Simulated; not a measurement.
**H8W3SeN2O12: relaxation and properties**

Aim: for H8W3SeN2O12, find the equilibrium cell.

Computed with an electronic-structure code (DFT PBEsol, scalar-relativistic, plane waves, PAW, unless a step's input says otherwise).

### 1 The system as given

Symmetry: P6_3, No. 173, hexagonal system. The conventional cell has a = 7.349 Å, b = 7.349 Å, c = 12.572 Å, α = 90.00°, β = 90.00°, γ = 120.00°. H (site symmetry 3) has 1 N at 1.04 Å in its first shell of neighbours. Around H (site symmetry 1) lie 1 N at 1.05 Å. Around H (site symmetry 3) lie 1 N at 1.02 Å. H (site symmetry 1) is surrounded by 1 N at 1.04 Å. W (site symmetry 1) is surrounded by 6 O at 1.76 to 2.22 Å. Se (site symmetry 3) is surrounded by 3 O at 1.75 Å. N (site symmetry 3) is surrounded by 4 H at 1.04 Å. N (site symmetry 3) has 4 H at 1.02 to 1.05 Å in its first shell of neighbours. Only part of the 12 independent sites is listed.

Structure file:

```
H W Se N O
1.0
     7.34915    0.00000    0.00000
    -3.67458    6.36455    0.00000
     0.00000    0.00000   12.57246
H W Se N O
16 6 2 4 24
Cartesian
  3.6746 2.1215 1.9073
  -0.0075 3.2566 1.8756
  4.5251 1.6218 8.1618
  2.8166 1.6348 8.1618
  0.0000 4.2430 8.1935
  3.6746 2.1215 6.7882
  0.0000 4.2430 0.5019
  -0.0481 5.2159 9.5874
  2.8080 2.5663 3.3011
  0.8580 4.7298 1.8756
  -0.8184 3.7150 9.5874
  0.8665 3.7983 9.5874
  3.7227 1.1487 3.3011
  3.6820 3.1079 8.1618
  -0.8505 4.7427 1.8756
  4.4930 2.6496 3.3011
  3.6905 4.2076 11.2438
  5.4733 1.0647 11.2438
  1.8146 5.2723 4.9576
  -0.0159 2.1569 4.9576
  1.8600 1.0922 11.2438
  -1.7987 5.2999 4.9576
  0.0000 0.0000 8.3611
  0.0000 0.0000 2.0749
  3.6746 2.1215 2.9444
  0.0000 4.2430 9.2306
  3.6746 2.1215 7.8131
  0.0000 4.2430 1.5269
  -1.4340 5.0926 6.6680
  5.1086 1.2719 0.3818
  3.6933 3.7882 0.3818
  1.4527 5.0601 6.6680
  3.6662 0.5382 10.6674
  1.3670 3.4442 4.3811
  -0.0188 2.5764 6.6680
  5.0499 2.9060 10.6674
  2.3076 2.9204 10.6674
  0.0083 5.8263 4.3811
  1.3624 0.8117 9.1008
  -0.0217 1.5857 2.8145
  -2.2905 5.5905 2.8145
  5.9650 0.7741 9.1008
  3.6963 4.7788 9.1008
  2.3121 5.5529 2.8145
  -1.3753 3.4586 4.3811
  5.9749 0.7840 5.0876
  2.3085 5.5664 11.3738
  -0.0082 1.5821 11.3738
  3.6828 4.7824 5.0876
  1.3661 0.7982 5.0876
  -2.3003 5.5806 11.3738
  2.2218 1.3044 0.3818
```

The structure comes from the Materials Project (structure only).

(A quick probe on a coarse mesh, which set the mesh and smearing, is not shown.)

### 3 Rough relaxation on the coarse mesh

Contents of input.yaml:

```yaml
crystal:
  lattice:
    - [7.3491513579, 0.0, 0.0]
    - [-3.6745756789, 6.3645517722, 0.0]
    - [0.0, 0.0, 12.572458]
  atoms:
    - { symbol: H, position: [0.66666667, 0.33333333, 0.151703] }
    - { symbol: H, position: [0.254824, 0.51168, 0.149184] }
    - { symbol: H, position: [0.743144, 0.254824, 0.649184] }
    - { symbol: H, position: [0.51168, 0.256856, 0.649184] }
    - { symbol: H, position: [0.33333333, 0.66666667, 0.651703] }
    - { symbol: H, position: [0.66666667, 0.33333333, 0.539923] }
    - { symbol: H, position: [0.33333333, 0.66666667, 0.039923] }
    - { symbol: H, position: [0.403213, 0.819518, 0.762569] }
    - { symbol: H, position: [0.583695, 0.403213, 0.262569] }
    - { symbol: H, position: [0.48832, 0.743144, 0.149184] }
    - { symbol: H, position: [0.180482, 0.583695, 0.762569] }
    - { symbol: H, position: [0.416305, 0.596787, 0.762569] }
    - { symbol: H, position: [0.596787, 0.180482, 0.262569] }
    - { symbol: H, position: [0.745176, 0.48832, 0.649184] }
    - { symbol: H, position: [0.256856, 0.745176, 0.149184] }
    - { symbol: H, position: [0.819518, 0.416305, 0.262569] }
    - { symbol: W, position: [0.83272, 0.661107, 0.894319] }
    - { symbol: W, position: [0.828387, 0.16728, 0.894319] }
    - { symbol: W, position: [0.661107, 0.828387, 0.394319] }
    - { symbol: W, position: [0.16728, 0.338893, 0.394319] }
    - { symbol: W, position: [0.338893, 0.171613, 0.894319] }
    - { symbol: W, position: [0.171613, 0.83272, 0.394319] }
    - { symbol: Se, position: [0.0, 0.0, 0.665035] }
    - { symbol: Se, position: [0.0, 0.0, 0.165035] }
    - { symbol: "N", position: [0.66666667, 0.33333333, 0.234192] }
    - { symbol: "N", position: [0.33333333, 0.66666667, 0.734192] }
    - { symbol: "N", position: [0.66666667, 0.33333333, 0.621448] }
    - { symbol: "N", position: [0.33333333, 0.66666667, 0.121448] }
    - { symbol: O, position: [0.204952, 0.800151, 0.530364] }
    - { symbol: O, position: [0.795048, 0.199849, 0.030364] }
    - { symbol: O, position: [0.800151, 0.595199, 0.030364] }
    - { symbol: O, position: [0.595199, 0.795048, 0.530364] }
    - { symbol: O, position: [0.541149, 0.084564, 0.84847] }
    - { symbol: O, position: [0.456585, 0.541149, 0.34847] }
    - { symbol: O, position: [0.199849, 0.404801, 0.530364] }
    - { symbol: O, position: [0.915436, 0.456585, 0.84847] }
    - { symbol: O, position: [0.543415, 0.458851, 0.84847] }
    - { symbol: O, position: [0.458851, 0.915436, 0.34847] }
    - { symbol: O, position: [0.249149, 0.127527, 0.723865] }
    - { symbol: O, position: [0.121622, 0.249149, 0.223865] }
    - { symbol: O, position: [0.127527, 0.878378, 0.223865] }
    - { symbol: O, position: [0.872473, 0.121622, 0.723865] }
    - { symbol: O, position: [0.878378, 0.750851, 0.723865] }
    - { symbol: O, position: [0.750851, 0.872473, 0.223865] }
    - { symbol: O, position: [0.084564, 0.543415, 0.34847] }
    - { symbol: O, position: [0.874594, 0.123178, 0.404662] }
    - { symbol: O, position: [0.751416, 0.874594, 0.904662] }
    - { symbol: O, position: [0.123178, 0.248584, 0.904662] }
    - { symbol: O, position: [0.876822, 0.751416, 0.404662] }
    - { symbol: O, position: [0.248584, 0.125406, 0.404662] }
    - { symbol: O, position: [0.125406, 0.876822, 0.904662] }
    - { symbol: O, position: [0.404801, 0.204952, 0.030364] }
basis:
  ecutwfc: 420
kpoints:
  mp_grid: { grid: [3, 3, 2] }
hamiltonian:
  xc: pbesol
scf:
  occupations: { method: gaussian, width: 0.1 }
output:
  forces: true
  stress: true
  eigenvalues: true
relax:
  adjacent_minimum: "off"
  f_tol: 0.05
  max_steps: 80
  cell: { stress_tol: 0.5 }
```

The run is started by

```
dft run input.yaml --threads 8 --pin off --max-ram 22528MiB --backend cpu --events-out ev --progress --plain --runs-dir out
```

The session goes on with these runs: full relaxation.

What does the calculation give? Wanted: relaxed cell; volume; formation energy.

The runs gave:

| quantity | value |
| --- | --- |
| relaxed cell | a = 7.218 Å, b = 7.218 Å, c = 12.289 Å, α = 90.00°, β = 90.00°, γ = 120.00° |
| space group (0.01 Å) | P6_3 (No. 173) |
| volume | 10.66 Å³/atom |
| formation energy (elements from runs with the same settings, not shown) | -1.42 eV/atom |

In words: Relaxation lowered the volume by 5.7 %. Measured lattice constant a of H8W3SeN2O12: 7.2303 Å (297 K; “Structural characterization of quaternary selenites of tungsten(VI), A 2W3SeO12 (A = NH4, Cs, Rb, K or Tl)”, 2021, pmc:8025859). This calculation gives 7.218 Å (-0.2 %). A measured lattice constant c of H8W3SeN2O12 is 12.1491 Å (297 K; “Structural characterization of quaternary selenites of tungsten(VI), A 2W3SeO12 (A = NH4, Cs, Rb, K or Tl)”, 2021, pmc:8025859); the calculated 12.289 Å misses it by +1.2 %. That is the cell relaxed with PBEsol, without thermal expansion or zero-point motion. These runs have no spin-orbit coupling; with W it would split and shift bands.

**Sources of the measured values.**

“Structural characterization of quaternary selenites of tungsten(VI), A 2W3SeO12 (A = NH4, Cs, Rb, K or Tl)”, 2021, pmc:8025859 reports, for a bulk crystal of H8W3SeN2O12 at 297 K: lattice constant a 7.2303 ± 0.0003 Å; lattice constant c 12.1491 ± 0.0005 Å.

Wall-clock times with 52 atoms in the input: PBEsol single point, 23 s; PBEsol cell relaxation (2 runs), 6.7 to 6.9 min each. They ran on 8 threads of Intel Xeon at 2.5 GHz (Skylake/Cascade Lake). The times give a sense of scale, and aren't a controlled comparison. The hosts were shared, so the times are rough. The program was a development build.
